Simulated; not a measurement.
# AlH₆OPSi: single points with varied inputs

How do the results and run time of AlH₆OPSi respond when the settings are drawn wide?

The runs use an electronic-structure code, Gaussian basis; the settings change from run to run.

### 1 The molecule

The geometry comes from an earlier relaxation with PBE0-D4 in a triple-zeta def2 set; it is a stationary point, not always the lowest conformer.

10 atoms, charge 0, spin multiplicity 1.

Atoms are counted from 1 here; the program's logs count them from 0.

Bond lengths: Al1–O2 1.769 Å, Al1–P3 2.479 Å, Al1–H5 1.579 Å, Al1–H6 1.579 Å, O2–P3 1.633 Å, P3–Si4 2.258 Å, P3–H7 1.422 Å, Si4–H8 1.485 Å, Si4–H9 1.487 Å, Si4–H10 1.483 Å. Angles: O2–Al1–P3 41.1°, O2–Al1–H5 116.9°, O2–Al1–H6 117.0°, P3–Al1–H5 113.5°, P3–Al1–H6 113.0°, H5–Al1–H6 125.2°, Al1–O2–P3 93.5°, Al1–P3–O2 45.4°, Al1–P3–Si4 132.1°, Al1–P3–H7 123.1°, O2–P3–Si4 105.4°, O2–P3–H7 104.8°, Si4–P3–H7 98.1°, P3–Si4–H8 110.8°, P3–Si4–H9 106.9°, P3–Si4–H10 108.1°, H8–Si4–H9 110.5°, H8–Si4–H10 110.2° and more.

### 2 B3LYP5/def2-TZVP

Options: multiplicity 3.

in.yaml

```yaml
crystal:
  periodic: [false, false, false]
  atoms:
    - {symbol: Al, position_ang: [0.098451, 2.364610, -0.214023]}
    - {symbol: O, position_ang: [0.430159, 0.821743, -1.012859]}
    - {symbol: P, position_ang: [0.620908, 0.018993, 0.396419]}
    - {symbol: Si, position_ang: [-0.539170, -1.902627, 0.153059]}
    - {symbol: H, position_ang: [-1.418518, 2.748344, -0.000870]}
    - {symbol: H, position_ang: [1.321772, 3.342187, -0.008116]}
    - {symbol: H, position_ang: [1.931875, -0.527833, 0.327774]}
    - {symbol: H, position_ang: [-0.171718, -2.583009, -1.114941]}
    - {symbol: H, position_ang: [-0.205473, -2.761052, 1.319918]}
    - {symbol: H, position_ang: [-1.985085, -1.572456, 0.156641]}
basis:
  gaussian: {orbitals: def2-TZVP}
magnetization: {spin_polarized: true, initial_magnetization: 2}
hamiltonian: {xc: {name: B3LYP5}}
```

On the command line:

```sh
> dft run in.yaml --threads 2 --pin off --events-out ev --progress --plain --max-ram 4352MiB
```

The log of the run:

```text
Functional definition: B3LYP5
  name "B3LYP5"
  cite "Stephens, Devlin, Chabalowski & Frisch, J. Phys. Chem. 98, 11623 (1994) doi:10.1021/j100096a001"
  cite "Becke, Phys. Rev. A 38, 3098 (1988) doi:10.1103/PhysRevA.38.3098"
  cite "Lee, Yang & Parr, Phys. Rev. B 37, 785 (1988) doi:10.1103/PhysRevB.37.785"
  cite "Vosko, Wilk & Nusair, Can. J. Phys. 58, 1200 (1980) doi:10.1139/p80-159"
  parameter a0 = 0.2
  parameter ax = 0.72
  parameter ac = 0.81
  exchange = (1 - a0 - ax)*slater_x + ax*b88_x + a0*exact_x
  correlation = (1 - ac)*vwn5_c + ac*lyp_c
1217 factors; their error is unknown
mean field evaluation 1: about -25896.7528 eV, gradient 4.2e1 eV
mean field evaluation 2: about -25857.7084 eV, gradient 1.0e2 eV
mean field evaluation 4: about -25902.9255 eV, gradient 4.2e0 eV
mean field evaluation 8: about -25903.0262 eV, gradient 1.4e-1 eV
mean field evaluation 16: about -25903.0709 eV, gradient 7.7e-4 eV
mean field -25903.07085998 eV, -951.9202963721 hartree, gradient 2.9e-5 eV, S^2 2.005682; 4 other end points of the search recorded, 0 dependent functions left out
reference -25903.07118193 eV, -951.9203082037 hartree; 29, 27 occupied and 149, 151 virtual orbitals, 1217 factors
Total energy: -25903.07118193 eV, -951.9203082037 hartree
```

Wall time 10 s (2 threads of Arm Neoverse V1, shared host); peak memory 0.55 GiB.

⟨S²⟩ 2.006.

### 3 SPW92/6-31G*

in.yaml, as its differences from that of step 2:

```diff
@@ -14,4 +14,4 @@
 basis:
-  gaussian: {orbitals: def2-TZVP}
-magnetization: {spin_polarized: true, initial_magnetization: 2}
-hamiltonian: {xc: {name: B3LYP5}}
+  gaussian: {orbitals: "6-31G*"}
+hamiltonian: {xc: {name: SPW92}}
+output: {forces: true}
```

The command is unchanged.

The log of the run:

```text
Functional definition: SPW92
  name "SPW92"
  cite "Dirac, Proc. Camb. Phil. Soc. 26, 376 (1930) doi:10.1017/S0305004100016108"
  cite "Slater, Phys. Rev. 81, 385 (1951) doi:10.1103/PhysRev.81.385"
  cite "Perdew & Wang, Phys. Rev. B 45, 13244 (1992) doi:10.1103/PhysRevB.45.13244"
  exchange = slater_x
  correlation = pw_c
1027 factors; their error is unknown
mean field evaluation 1: about -25790.1974 eV, gradient 5.7e1 eV
mean field evaluation 2: about -25710.7843 eV, gradient 1.8e2 eV
mean field evaluation 4: about -25796.1306 eV, gradient 1.0e1 eV
mean field evaluation 8: about -25796.4866 eV, gradient 2.2e-1 eV
mean field evaluation 16: about -25796.4299 eV, gradient 7.4e-5 eV
mean field -25796.42992437 eV, -948.0013142723 hartree, gradient 1.4e-5 eV, S^2 0.000000; 0 other end points of the search recorded, 0 dependent functions left out
the calculation of the forces begins
reference -25796.42997419 eV, -948.0013161032 hartree; 28, 28 occupied and 56, 56 virtual orbitals, 1027 factors
Total energy: -25796.42997419 eV, -948.0013161032 hartree
Atom 0 at     0.098451     2.364610    -0.214023 Å, force    -0.011017     0.008387     0.100973 eV/Å
Atom 1 at     0.430159     0.821743    -1.012859 Å, force    -0.031490     0.058071    -0.776671 eV/Å
Atom 2 at     0.620908     0.018993     0.396419 Å, force    -0.311078    -0.105536     0.607180 eV/Å
Atom 3 at    -0.539170    -1.902627     0.153059 Å, force     0.181273     0.292179     0.017054 eV/Å
Atom 4 at    -1.418518     2.748344    -0.000870 Å, force    -0.248342     0.039783     0.038085 eV/Å
Atom 5 at     1.321772     3.342187    -0.008116 Å, force     0.209895     0.136234     0.037288 eV/Å
Atom 6 at     1.931875    -0.527833     0.327774 Å, force     0.366741    -0.169984    -0.004787 eV/Å
Atom 7 at    -0.171718    -2.583009    -1.114941 Å, force     0.051362    -0.138855    -0.233081 eV/Å
Atom 8 at    -0.205473    -2.761052     1.319918 Å, force     0.051315    -0.171697     0.214870 eV/Å
Atom 9 at    -1.985085    -1.572456     0.156641 Å, force    -0.258659     0.051418    -0.000910 eV/Å
Dipole moment:     0.019706    -0.289876     0.110989 e Å
```

Wall time 1.1 s (2 threads of Arm Neoverse V1, shared host).

Largest force 0.779 eV/Å, dipole 1.49 D.

### 4 B3LYP5/aug-pcseg-2

This run has coordinates scaled by 1.25.

in.yaml

```yaml
crystal:
  periodic: [false, false, false]
  atoms:
    - {symbol: Al, position_ang: [0.123064, 2.955763, -0.267529]}
    - {symbol: O, position_ang: [0.537698, 1.027179, -1.266073]}
    - {symbol: P, position_ang: [0.776135, 0.023741, 0.495524]}
    - {symbol: Si, position_ang: [-0.673963, -2.378284, 0.191324]}
    - {symbol: H, position_ang: [-1.773148, 3.435430, -0.001087]}
    - {symbol: H, position_ang: [1.652216, 4.177733, -0.010145]}
    - {symbol: H, position_ang: [2.414844, -0.659791, 0.409718]}
    - {symbol: H, position_ang: [-0.214647, -3.228761, -1.393676]}
    - {symbol: H, position_ang: [-0.256841, -3.451316, 1.649897]}
    - {symbol: H, position_ang: [-2.481356, -1.965570, 0.195801]}
basis:
  gaussian: {orbitals: aug-pcseg-2}
hamiltonian: {xc: {name: B3LYP5}}
```

The command is unchanged.

The log of the run:

```text
Functional definition: B3LYP5
  name "B3LYP5"
  cite "Stephens, Devlin, Chabalowski & Frisch, J. Phys. Chem. 98, 11623 (1994) doi:10.1021/j100096a001"
  cite "Becke, Phys. Rev. A 38, 3098 (1988) doi:10.1103/PhysRevA.38.3098"
  cite "Lee, Yang & Parr, Phys. Rev. B 37, 785 (1988) doi:10.1103/PhysRevB.37.785"
  cite "Vosko, Wilk & Nusair, Can. J. Phys. 58, 1200 (1980) doi:10.1139/p80-159"
  parameter a0 = 0.2
  parameter ax = 0.72
  parameter ac = 0.81
  exchange = (1 - a0 - ax)*slater_x + ax*b88_x + a0*exact_x
  correlation = (1 - ac)*vwn5_c + ac*lyp_c
1583 factors; their error is unknown
mean field evaluation 1: about -25890.0696 eV, gradient 6.9e1 eV
mean field evaluation 2: about -25727.7379 eV, gradient 1.8e2 eV
mean field evaluation 4: about -25898.1786 eV, gradient 2.4e1 eV
mean field evaluation 8: about -25899.7520 eV, gradient 4.8e-1 eV
mean field evaluation 16: about -25899.8329 eV, gradient 5.4e-4 eV
mean field -25899.83286407 eV, -951.8013022173 hartree, gradient 4.9e-5 eV, S^2 0.000000; 0 other end points of the search recorded, 0 dependent functions left out
reference -25899.83329304 eV, -951.8013179817 hartree; 28, 28 occupied and 306, 306 virtual orbitals, 1583 factors
Total energy: -25899.83329304 eV, -951.8013179817 hartree
```

Run time: 12 s. Hardware: 2 threads of Arm Neoverse V1, shared host; peak memory 0.83 GiB.

### 5 BHLYP/6-31G

Options: charge -1, multiplicity 2.

in.yaml

```yaml
crystal:
  periodic: [false, false, false]
  atoms:
    - {symbol: Al, position_ang: [0.098451, 2.364610, -0.214023]}
    - {symbol: O, position_ang: [0.430159, 0.821743, -1.012859]}
    - {symbol: P, position_ang: [0.620908, 0.018993, 0.396419]}
    - {symbol: Si, position_ang: [-0.539170, -1.902627, 0.153059]}
    - {symbol: H, position_ang: [-1.418518, 2.748344, -0.000870]}
    - {symbol: H, position_ang: [1.321772, 3.342187, -0.008116]}
    - {symbol: H, position_ang: [1.931875, -0.527833, 0.327774]}
    - {symbol: H, position_ang: [-0.171718, -2.583009, -1.114941]}
    - {symbol: H, position_ang: [-0.205473, -2.761052, 1.319918]}
    - {symbol: H, position_ang: [-1.985085, -1.572456, 0.156641]}
basis:
  gaussian: {orbitals: 6-31G}
total_charge: -1
magnetization: {spin_polarized: true, initial_magnetization: 1}
hamiltonian: {xc: {name: BHLYP}}
output: {forces: true}
```

Same command.

The log of the run:

```text
Functional definition: BHLYP
  name "BHLYP"
  cite "Becke, J. Chem. Phys. 98, 1372 (1993) doi:10.1063/1.464304"
  cite "Becke, Phys. Rev. A 38, 3098 (1988) doi:10.1103/PhysRevA.38.3098"
  cite "Lee, Yang & Parr, Phys. Rev. B 37, 785 (1988) doi:10.1103/PhysRevB.37.785"
  parameter a = 0.5
  exchange = (1 - a)*b88_x + a*exact_x
  correlation = lyp_c
685 factors; integrals over basis functions are off by at most 2.3e-4 eV
mean field evaluation 1: about -25899.8135 eV, gradient 1.6e1 eV
mean field evaluation 2: about -25899.5561 eV, gradient 2.1e1 eV
mean field evaluation 4: about -25901.3909 eV, gradient 7.5e-1 eV
mean field evaluation 8: about -25901.4051 eV, gradient 4.2e-2 eV
mean field evaluation 16: about -25901.4054 eV, gradient 3.2e-4 eV
mean field -25901.40536189 eV, -951.8590904462 hartree, gradient 7.4e-6 eV, S^2 0.756616; 2 other end points of the search recorded, 0 dependent functions left out
the calculation of the forces begins
reference -25901.40557266 eV, -951.8590981920 hartree; 29, 28 occupied and 31, 32 virtual orbitals, 685 factors
Total energy: -25901.40557266 eV, -951.8590981920 hartree
Atom 0 at     0.098451     2.364610    -0.214023 Å, force    -0.398077     2.481348     0.224291 eV/Å
Atom 1 at     0.430159     0.821743    -1.012859 Å, force    -0.247669     0.357223    -3.179295 eV/Å
Atom 2 at     0.620908     0.018993     0.396419 Å, force     0.680499    -1.657174     4.084417 eV/Å
Atom 3 at    -0.539170    -1.902627     0.153059 Å, force    -0.156065    -0.502419    -0.631568 eV/Å
Atom 4 at    -1.418518     2.748344    -0.000870 Å, force    -0.365842     0.150347    -0.105858 eV/Å
Atom 5 at     1.321772     3.342187    -0.008116 Å, force     0.258914     0.323803    -0.161171 eV/Å
Atom 6 at     1.931875    -0.527833     0.327774 Å, force     0.679090    -0.293843    -0.218999 eV/Å
Atom 7 at    -0.171718    -2.583009    -1.114941 Å, force    -0.236567    -0.509135    -0.178346 eV/Å
Atom 8 at    -0.205473    -2.761052     1.319918 Å, force    -0.016692    -0.244511     0.150794 eV/Å
Atom 9 at    -1.985085    -1.572456     0.156641 Å, force    -0.197592    -0.105640     0.015735 eV/Å
Dipole moment:     0.049479    -1.319262     0.293697 e Å
```

It took 3.3 s on 2 threads of Arm Neoverse V1, shared host.

Largest force 4.460 eV/Å, ⟨S²⟩ 0.757.

### 6 wB97/def2-mTZVP

This run has charge +1, multiplicity 2, the search for lower states set to full.

in.yaml, as its differences from that of step 5:

```diff
@@ -14,6 +14,6 @@
 basis:
-  gaussian: {orbitals: 6-31G}
-total_charge: -1
+  gaussian: {orbitals: def2-mTZVP}
+total_charge: 1
 magnetization: {spin_polarized: true, initial_magnetization: 1}
-hamiltonian: {xc: {name: BHLYP}}
-output: {forces: true}
+hamiltonian: {xc: {name: wB97}}
+scf: {lower_state_search: full}
```

Launched as before.

The log of the run:

```text
Functional definition: wB97
  name "wB97"
  cite "Chai & Head-Gordon, J. Chem. Phys. 128, 084106 (2008) doi:10.1063/1.2834918"
  cite "Becke, J. Chem. Phys. 107, 8554 (1997) doi:10.1063/1.475007"
  parameter omega = 0.4/bohr
  parameter cx1 = 1.13116
  parameter cx2 = -2.74915
  parameter cx3 = 12.0900
  parameter cx4 = -5.71642
  parameter css1 = -2.55352
  parameter css2 = 11.8926
  parameter css3 = -26.9452
  parameter css4 = 17.0927
  parameter cos1 = 3.99051
  parameter cos2 = -17.0066
  parameter cos3 = 1.07292
  parameter cos4 = 8.88211
  # The coefficients of nought are those of the uniform gas.
  exchange = spin_sum(e_x_unif_sr(omega)*poly(b97_u_x, 1, cx1, cx2, cx3, cx4)) + exact_x_lr(omega)
  correlation = spin_sum(e_c_pw_same_spin*poly(b97_u_same, 1, css1, css2, css3, css4))
      + integral(e_c_pw_opposite_spin*poly(b97_u_opposite, 1, cos1, cos2, cos3, cos4))
1082 factors; their error is unknown
434 factors; integrals over basis functions are off by at most 1.4e-5 eV
mean field evaluation 1: about -25888.4776 eV, gradient 5.4e1 eV
mean field evaluation 2: about -25868.7312 eV, gradient 8.8e1 eV
mean field evaluation 4: about -25899.2791 eV, gradient 2.0e0 eV
mean field evaluation 8: about -25899.3947 eV, gradient 2.6e-1 eV
mean field evaluation 16: about -25899.3769 eV, gradient 6.9e-3 eV
mean field evaluation 32: about -25899.2411 eV, gradient 2.1e0 eV
mean field evaluation 64: about -25886.6937 eV, gradient 4.5e1 eV
mean field evaluation 96: about -25899.3769 eV, gradient 7.0e-4 eV
mean field -25899.37691541 eV, -951.7845464132 hartree, gradient 1.8e-5 eV, S^2 0.757150; 5 other end points of the search recorded, 0 dependent functions left out
reference -25899.37690179 eV, -951.7845459127 hartree; 28, 27 occupied and 80, 81 virtual orbitals, 1082 factors
Total energy: -25899.37690179 eV, -951.7845459127 hartree
```

It took 29 s on 2 threads of Arm Neoverse V1, shared host.

⟨S²⟩ 0.757.

[end of part 1 of 2]
